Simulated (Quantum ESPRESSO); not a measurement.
# BPO4 (I-4) in Quantum ESPRESSO: convergence with SCF threshold

Aim: find how far SCF threshold must go before the results for BPO4 settle, at PBE. This setting moves, with any that are tied to it; all else stays.

Everything below comes from runs of Quantum ESPRESSO 7.5. Logs are shortened: lines on timing, memory, paths and dates and some standing lists are left out, and cuts for length are marked.

### Step 1. The structure

The structure is tetragonal, space group I-4 (No. 82). Conventional cell: a = 4.332 Å, b = 4.332 Å, c = 6.640 Å, α = 90.00°, β = 90.00°, γ = 90.00°. P (site symmetry -4) has 4 O at 1.54 Å as nearest neighbours. O (site symmetry 1) is surrounded by 1 B at 1.44 Å and 1 P at 1.54 Å. B (site symmetry -4) has 4 O at 1.44 Å as nearest neighbours.

### Step 2. With SCF threshold 0.001 Ry

Contents of pw.in:

```
&CONTROL
  calculation = 'scf'
  prefix = 'pwscf'
  outdir = './tmp'
  pseudo_dir = './pseudo'
  tprnfor = .true.
  tstress = .true.
  disk_io = 'nowf'
/
&SYSTEM
  ibrav = 0
  nat = 6
  ntyp = 3
  ecutwfc = 36
  ecutrho = 216
  nbnd = 24
  occupations = 'smearing'
  smearing = 'mv'
  degauss = 0.00734986
/
&ELECTRONS
  conv_thr = 0.001
  electron_maxstep = 120
  mixing_beta = 0.5
/
ATOMIC_SPECIES
P     30.9738 P.GGA_PBE-JTH.UPF
O     15.9990 O.GGA_PBE-JTH.UPF
B     10.8100 B.GGA_PBE-JTH.UPF
CELL_PARAMETERS angstrom
  -2.1660000000    2.1660000000    3.3200000000
   2.1660000000   -2.1660000000    3.3200000000
   2.1660000000    2.1660000000   -3.3200000000
ATOMIC_POSITIONS crystal
P      0.0000000000    0.0000000000    0.0000000000
O      0.0070000000    0.6090000000    0.8780000000
O      0.8710000000    0.9930000000    0.6020000000
O      0.7310000000    0.1290000000    0.1220000000
O      0.3910000000    0.2690000000    0.3980000000
B      0.7500000000    0.2500000000    0.5000000000
K_POINTS automatic
9 9 9 0 0 0
```

Potentials or basis: JTH 2.0 PBE.

Command:

```console
> OMP_NUM_THREADS=1 pw.x -in pw.in > pw.out
```

Wall time 53 s (1 thread of Arm Neoverse V1, shared host); peak memory 0.11 GiB.

What came out:

```
Free energy            : -3184.6997 eV
Largest force          : 1.290 eV/Å
Band gap on the k mesh : 7.49 eV, indirect (least direct gap 7.70 eV)
```

### Step 3. With SCF threshold 0.0001 Ry

pw.in: that of step 2 with these lines changed.

```diff
@@ -21,3 +21,3 @@
 &ELECTRONS
-  conv_thr = 0.001
+  conv_thr = 0.0001
   electron_maxstep = 120
```

Potentials or basis: JTH 2.0 PBE.

Command:

```console
> OMP_NUM_THREADS=1 pw.x -in pw.in > pw.out
```

Wall time 54 s (1 thread of Arm Neoverse V1, shared host); peak memory 0.11 GiB.

What came out:

```yaml
Free_energy: -3184.6997 eV
Largest_force: 1.290 eV/Å
Band_gap_on_the_k_mesh: 7.49 eV, indirect (least direct gap 7.70 eV)
```

### Step 4. With SCF threshold 1e-05 Ry

pw.in: that of step 3 with these lines changed.

```diff
@@ -21,3 +21,3 @@
 &ELECTRONS
-  conv_thr = 0.0001
+  conv_thr = 1d-05
   electron_maxstep = 120
```

Command:

```console
> OMP_NUM_THREADS=1 pw.x -in pw.in > pw.out
```

Run time: 69 s. Hardware: 1 thread of Arm Neoverse V1, shared host; peak memory 0.11 GiB.

Results:

| Quantity | Value |
| --- | --- |
| Free energy | -3184.7002 eV |
| Largest force | 1.259 eV/Å |
| Band gap on the k mesh | 7.49 eV, indirect (least direct gap 7.69 eV) |

### Step 5. With SCF threshold 1e-06 Ry

pw.in: that of step 4 with these lines changed.

```diff
@@ -21,3 +21,3 @@
 &ELECTRONS
-  conv_thr = 1d-05
+  conv_thr = 1d-06
   electron_maxstep = 120
```

Command:

```console
> OMP_NUM_THREADS=1 pw.x -in pw.in > pw.out
```

It took 69 s on 1 thread of Arm Neoverse V1, shared host; peak memory 0.11 GiB.

What came out:

```
Free energy            : -3184.7002 eV
Largest force          : 1.259 eV/Å
Band gap on the k mesh : 7.49 eV, indirect (least direct gap 7.69 eV)
```

### Step 6. With SCF threshold 1e-07 Ry

pw.in: that of step 5 with these lines changed.

```diff
@@ -21,3 +21,3 @@
 &ELECTRONS
-  conv_thr = 1d-06
+  conv_thr = 1d-07
   electron_maxstep = 120
```

Potentials or basis: JTH 2.0 PBE.

Command:

```console
> OMP_NUM_THREADS=1 pw.x -in pw.in > pw.out
```

Wall time 79 s (1 thread of Arm Neoverse V1, shared host); peak memory 0.11 GiB.

The run converged. Its results:

* Free energy: -3184.7002 eV
* Largest force: 1.256 eV/Å
* Band gap on the k mesh: 7.49 eV, indirect (least direct gap 7.69 eV)

### Step 7. With SCF threshold 1e-08 Ry

pw.in: that of step 6 with these lines changed.

```diff
@@ -21,3 +21,3 @@
 &ELECTRONS
-  conv_thr = 1d-07
+  conv_thr = 1d-08
   electron_maxstep = 120
```

Command:

```console
> OMP_NUM_THREADS=1 pw.x -in pw.in > pw.out
```

Run time: 95 s. Hardware: 1 thread of Arm Neoverse V1, shared host; peak memory 0.11 GiB.

It converged, with:

```yaml
Free_energy: -3184.7002 eV
Largest_force: 1.256 eV/Å
Band_gap_on_the_k_mesh: 7.49 eV, indirect (least direct gap 7.69 eV)
```

### Step 8. With SCF threshold 1e-10 Ry

pw.in: that of step 7 with these lines changed.

```diff
@@ -21,3 +21,3 @@
 &ELECTRONS
-  conv_thr = 1d-08
+  conv_thr = 1d-10
   electron_maxstep = 120
```

Command:

```console
> OMP_NUM_THREADS=1 pw.x -in pw.in > pw.out
```

Wall time 1.7 min (1 thread of Arm Neoverse V1, shared host); peak memory 0.11 GiB.

Results (log left out):

```
Free energy            : -3184.7002 eV
Largest force          : 1.256 eV/Å
Band gap on the k mesh : 7.49 eV, indirect (least direct gap 7.69 eV)
```

### Step 9. With SCF threshold 1e-12 Ry

pw.in: that of step 8 with these lines changed.

```diff
@@ -21,3 +21,3 @@
 &ELECTRONS
-  conv_thr = 1d-10
+  conv_thr = 1d-12
   electron_maxstep = 120
```

Potentials or basis: JTH 2.0 PBE.

Command:

```console
> OMP_NUM_THREADS=1 pw.x -in pw.in > pw.out
```

pw.out:

```text
This program is part of the open-source Quantum ESPRESSO suite
     for quantum simulation of materials; please cite
         "P. Giannozzi et al., J. Phys.:Condens. Matter 21 395502 (2009);
         "P. Giannozzi et al., J. Phys.:Condens. Matter 29 465901 (2017);
         "P. Giannozzi et al., J. Chem. Phys. 152 154105 (2020);
     in publications or presentations arising from this work. More details at

     file P.GGA_PBE-JTH.UPF: wavefunction(s)  0S 0P renormalized
     file O.GGA_PBE-JTH.UPF: wavefunction(s)  0S 2P 0P renormalized
     file B.GGA_PBE-JTH.UPF: wavefunction(s)  2S 0S 2P 0P renormalized
     Message from routine setup:
     using ibrav=0 with symmetry is DISCOURAGED, use correct ibrav instead

     G-vector sticks info
     --------------------
     sticks:   dense  smooth     PW     G-vecs:    dense   smooth      PW
     Sum        1243     837    269                22437    12295    2221

     Using Slab Decomposition

     bravais-lattice index     =            0
     lattice parameter (alat)  =       8.5364  a.u.
     unit-cell volume          =     420.4473 (a.u.)^3
     number of atoms/cell      =            6
     number of atomic types    =            3
     number of electrons       =        32.00
     number of Kohn-Sham states=           24
     kinetic-energy cutoff     =      36.0000  Ry
     charge density cutoff     =     216.0000  Ry
     scf convergence threshold =      1.0E-12
     mixing beta               =       0.5000
     number of iterations used =            8  plain     mixing
     Exchange-correlation= SLA PW PBX PBC
                           (   1   4   3   4   0   0   0)

     celldm(1)=   8.536358  celldm(2)=   0.000000  celldm(3)=   0.000000
     celldm(4)=   0.000000  celldm(5)=   0.000000  celldm(6)=   0.000000

     crystal axes: (cart. coord. in units of alat)
               a(1) = (  -0.479496   0.479496   0.734961 )
               a(2) = (   0.479496  -0.479496   0.734961 )
               a(3) = (   0.479496   0.479496  -0.734961 )

     reciprocal axes: (cart. coord. in units 2 pi/alat)
               b(1) = (  0.000000  1.042762  0.680308 )
               b(2) = (  1.042762  0.000000  0.680308 )
               b(3) = (  1.042762  1.042762  0.000000 )

     PseudoPot. # 1 for P  read from file:
     P.GGA_PBE-JTH.UPF
     Pseudo is Projector augmented-wave + core cor, Zval =  5.0
     Generated using ATOMPAW code
     Shape of augmentation charge: SINC**2
     Using radial grid of  994 points,  4 beta functions with:
                l(1) =   0
                l(2) =   0
                l(3) =   1
                l(4) =   1
     Q(r) pseudized with 0 coefficients

     PseudoPot. # 2 for O  read from file:
     O.GGA_PBE-JTH.UPF
     Pseudo is Projector augmented-wave + core cor, Zval =  6.0
     Generated using ATOMPAW code
     Shape of augmentation charge: SINC**2
     Using radial grid of  943 points,  4 beta functions with:
                l(1) =   0
                l(2) =   0
                l(3) =   1
                l(4) =   1
     Q(r) pseudized with 0 coefficients

     PseudoPot. # 3 for B  read from file:
     B.GGA_PBE-JTH.UPF
     Pseudo is Projector augmented-wave + core cor, Zval =  3.0
     Generated using ATOMPAW code
     Shape of augmentation charge: SINC**2
     Using radial grid of  906 points,  4 beta functions with:
                l(1) =   0
                l(2) =   0
                l(3) =   1
                l(4) =   1
     Q(r) pseudized with 0 coefficients

     atomic species   valence    mass     pseudopotential
     P                 5.00    30.97380     P ( 1.00)
     O                 6.00    15.99900     O ( 1.00)
     B                 3.00    10.81000     B ( 1.00)

      4 Sym. Ops. (no inversion) found

   Cartesian axes

     site n.     atom                  positions (alat units)
         1        P      tau(   1) = (   0.0000000   0.0000000   0.0000000  )
         2        O      tau(   2) = (   0.7096536   0.1323408  -0.1925598  )
         3        O      tau(   3) = (   0.3471549   0.2301579   0.9275209  )
         4        O      tau(   4) = (  -0.2301579   0.3471549   0.5424013  )
         5        O      tau(   5) = (   0.1323408   0.2493378   0.1925598  )
         6        B      tau(   6) = (   0.0000000   0.4794957   0.3674805  )

     number of k points=   105  Marzari-Vanderbilt smearing, width (Ry)=  0.0073

     Number of k-points >= 100: set verbosity='high' to print them.

     Dense  grid:    22437 G-vectors     FFT dimensions: (  40,  40,  40)

     Smooth grid:    12295 G-vectors     FFT dimensions: (  36,  36,  36)

     Check: negative core charge=   -0.000001

     Initial potential from superposition of free atoms

     starting charge      31.9996, renormalised to      32.0000

     negative rho (up, down):  3.743E-05 0.000E+00
     Starting wfcs are   48 randomized atomic wfcs

     Self-consistent Calculation

     iteration #  1     ecut=    36.00 Ry     beta= 0.50
     Davidson diagonalization with overlap
     ethr =  1.00E-02,  avg # of iterations =  6.0

     negative rho (up, down):  1.068E-04 0.000E+00

     total energy              =    -233.72420401 Ry
     estimated scf accuracy    <       1.15541459 Ry

     iteration #  2     ecut=    36.00 Ry     beta= 0.50
     Davidson diagonalization with overlap
     ethr =  3.61E-03,  avg # of iterations =  2.2

     negative rho (up, down):  3.430E-04 0.000E+00

     total energy              =    -234.05237201 Ry
     estimated scf accuracy    <       0.12345629 Ry

     iteration #  3     ecut=    36.00 Ry     beta= 0.50
     Davidson diagonalization with overlap
     ethr =  3.86E-04,  avg # of iterations =  3.5

     negative rho (up, down):  6.406E-04 0.000E+00

     total energy              =    -234.07023321 Ry
     estimated scf accuracy    <       0.01022648 Ry

     iteration #  4     ecut=    36.00 Ry     beta= 0.50
     Davidson diagonalization with overlap
     ethr =  3.20E-05,  avg # of iterations =  5.1

     negative rho (up, down):  6.420E-04 0.000E+00

     total energy              =    -234.07098623 Ry
     estimated scf accuracy    <       0.00126654 Ry

     iteration #  5     ecut=    36.00 Ry     beta= 0.50
     Davidson diagonalization with overlap
     ethr =  3.96E-06,  avg # of iterations =  3.3

     negative rho (up, down):  6.420E-04 0.000E+00

     total energy              =    -234.07111560 Ry
     estimated scf accuracy    <       0.00007236 Ry

     iteration #  6     ecut=    36.00 Ry     beta= 0.50
     Davidson diagonalization with overlap
     ethr =  2.26E-07,  avg # of iterations =  2.3

     negative rho (up, down):  6.453E-04 0.000E+00

     total energy              =    -234.07114169 Ry
     estimated scf accuracy    <       0.00002790 Ry

     iteration #  7     ecut=    36.00 Ry     beta= 0.50
     Davidson diagonalization with overlap
     ethr =  8.72E-08,  avg # of iterations =  2.0

     negative rho (up, down):  6.444E-04 0.000E+00

     total energy              =    -234.07114603 Ry
     estimated scf accuracy    <       0.00000041 Ry

     iteration #  8     ecut=    36.00 Ry     beta= 0.50
     Davidson diagonalization with overlap
     ethr =  1.29E-09,  avg # of iterations =  2.3

     negative rho (up, down):  6.447E-04 0.000E+00

     total energy              =    -234.07114624 Ry
     estimated scf accuracy    <       0.00000003 Ry

     iteration #  9     ecut=    36.00 Ry     beta= 0.50
     Davidson diagonalization with overlap
     ethr =  9.73E-11,  avg # of iterations =  2.0

     negative rho (up, down):  6.445E-04 0.000E+00

     total energy              =    -234.07114625 Ry
     estimated scf accuracy    <       0.00000002 Ry

     iteration # 10     ecut=    36.00 Ry     beta= 0.50
     Davidson diagonalization with overlap
     ethr =  5.05E-11,  avg # of iterations =  2.0

     negative rho (up, down):  6.445E-04 0.000E+00

     total energy              =    -234.07114625 Ry
     estimated scf accuracy    <          1.4E-10 Ry

     iteration # 11     ecut=    36.00 Ry     beta= 0.50
     Davidson diagonalization with overlap
     ethr =  4.45E-13,  avg # of iterations =  3.0

     negative rho (up, down):  6.445E-04 0.000E+00

     total energy              =    -234.07114625 Ry
     estimated scf accuracy    <          1.2E-11 Ry

     iteration # 12     ecut=    36.00 Ry     beta= 0.50
     Davidson diagonalization with overlap
     ethr =  1.00E-13,  avg # of iterations =  2.0

     negative rho (up, down):  6.445E-04 0.000E+00

     End of self-consistent calculation

     Number of k-points >= 100: set verbosity='high' to print the bands.

     the Fermi energy is     9.8886 ev

!    total energy              =    -234.07114625 Ry
     total all-electron energy =      -234.071146 Ry
     estimated scf accuracy    <          4.8E-13 Ry
     smearing contrib. (-TS)   =      -0.00000000 Ry
     internal energy E=F+TS    =    -234.07114625 Ry

     The total energy is F=E-TS. E is the sum of the following terms:
     one-electron contribution =     -66.93122919 Ry
     hartree contribution      =      51.91232707 Ry
     xc contribution           =     -35.38009625 Ry
     ewald contribution        =     -95.74745783 Ry
     one-center paw contrib.   =     -87.92469005 Ry

     convergence has been achieved in  12 iterations

     negative rho (up, down):  6.445E-04 0.000E+00

     Forces acting on atoms (cartesian axes, Ry/au):

     atom    1 type  1   force =    -0.00000000   -0.00000000   -0.00000000
     atom    2 type  2   force =     0.02856491    0.01924127    0.03464010
     atom    3 type  2   force =    -0.01924127    0.02856491   -0.03464010
     atom    4 type  2   force =    -0.02856491   -0.01924127    0.03464010
     atom    5 type  2   force =     0.01924127   -0.02856491   -0.03464010
     atom    6 type  3   force =     0.00000000    0.00000000   -0.00000000

     Total force =     0.097696     Total SCF correction =     0.000002

     Computing stress (Cartesian axis) and pressure

     negative rho (up, down):  6.445E-04 0.000E+00
          total   stress  (Ry/bohr**3)                   (kbar)     P=       59.22
   0.00042226  -0.00000000  -0.00000000           62.12       -0.00       -0.00
  -0.00000000   0.00042226  -0.00000000           -0.00       62.12       -0.00
   0.00000000   0.00000000   0.00036316            0.00        0.00       53.42

=------------------------------------------------------------------------------=
   JOB DONE.
=------------------------------------------------------------------------------=
```

It took 1.8 min on 1 thread of Arm Neoverse V1, shared host; peak memory 0.11 GiB.

Results:

```
Free energy            : -3184.7002 eV
Largest force          : 1.256 eV/Å
Band gap on the k mesh : 7.49 eV, indirect (least direct gap 7.69 eV)
```

### Step 10. Summary

| SCF threshold | energy less the tightest run, at zero smearing (meV/atom) | largest force (eV/Å) | SCF cycles | CPU time (s) | peak memory (GiB) |
| --- | --- | --- | --- | --- | --- |
| 0.001 Ry | 0.08 | 1.290 | 5 | 53 | 0.11 |
| 0.0001 Ry | 0.08 | 1.290 | 5 | 54 | 0.11 |
| 1e-05 Ry | 0.00 | 1.259 | 7 | 69 | 0.11 |
| 1e-06 Ry | 0.00 | 1.259 | 7 | 69 | 0.11 |
| 1e-07 Ry | 0.00 | 1.256 | 8 | 79 | 0.11 |
| 1e-08 Ry | 0.00 | 1.256 | 10 | 95 | 0.11 |
| 1e-10 Ry | 0.00 | 1.256 | 11 | 100 | 0.11 |
| 1e-12 Ry | 0.00 | 1.256 | 12 | 110 | 0.11 |

Against the tightest run, the energy stays within 1 meV/atom from 0.001 Ry on; the largest force stays within 0.005 eV/Å from 1e-05 Ry on. The tightest run that finished is the yardstick and may itself not be fully converged.

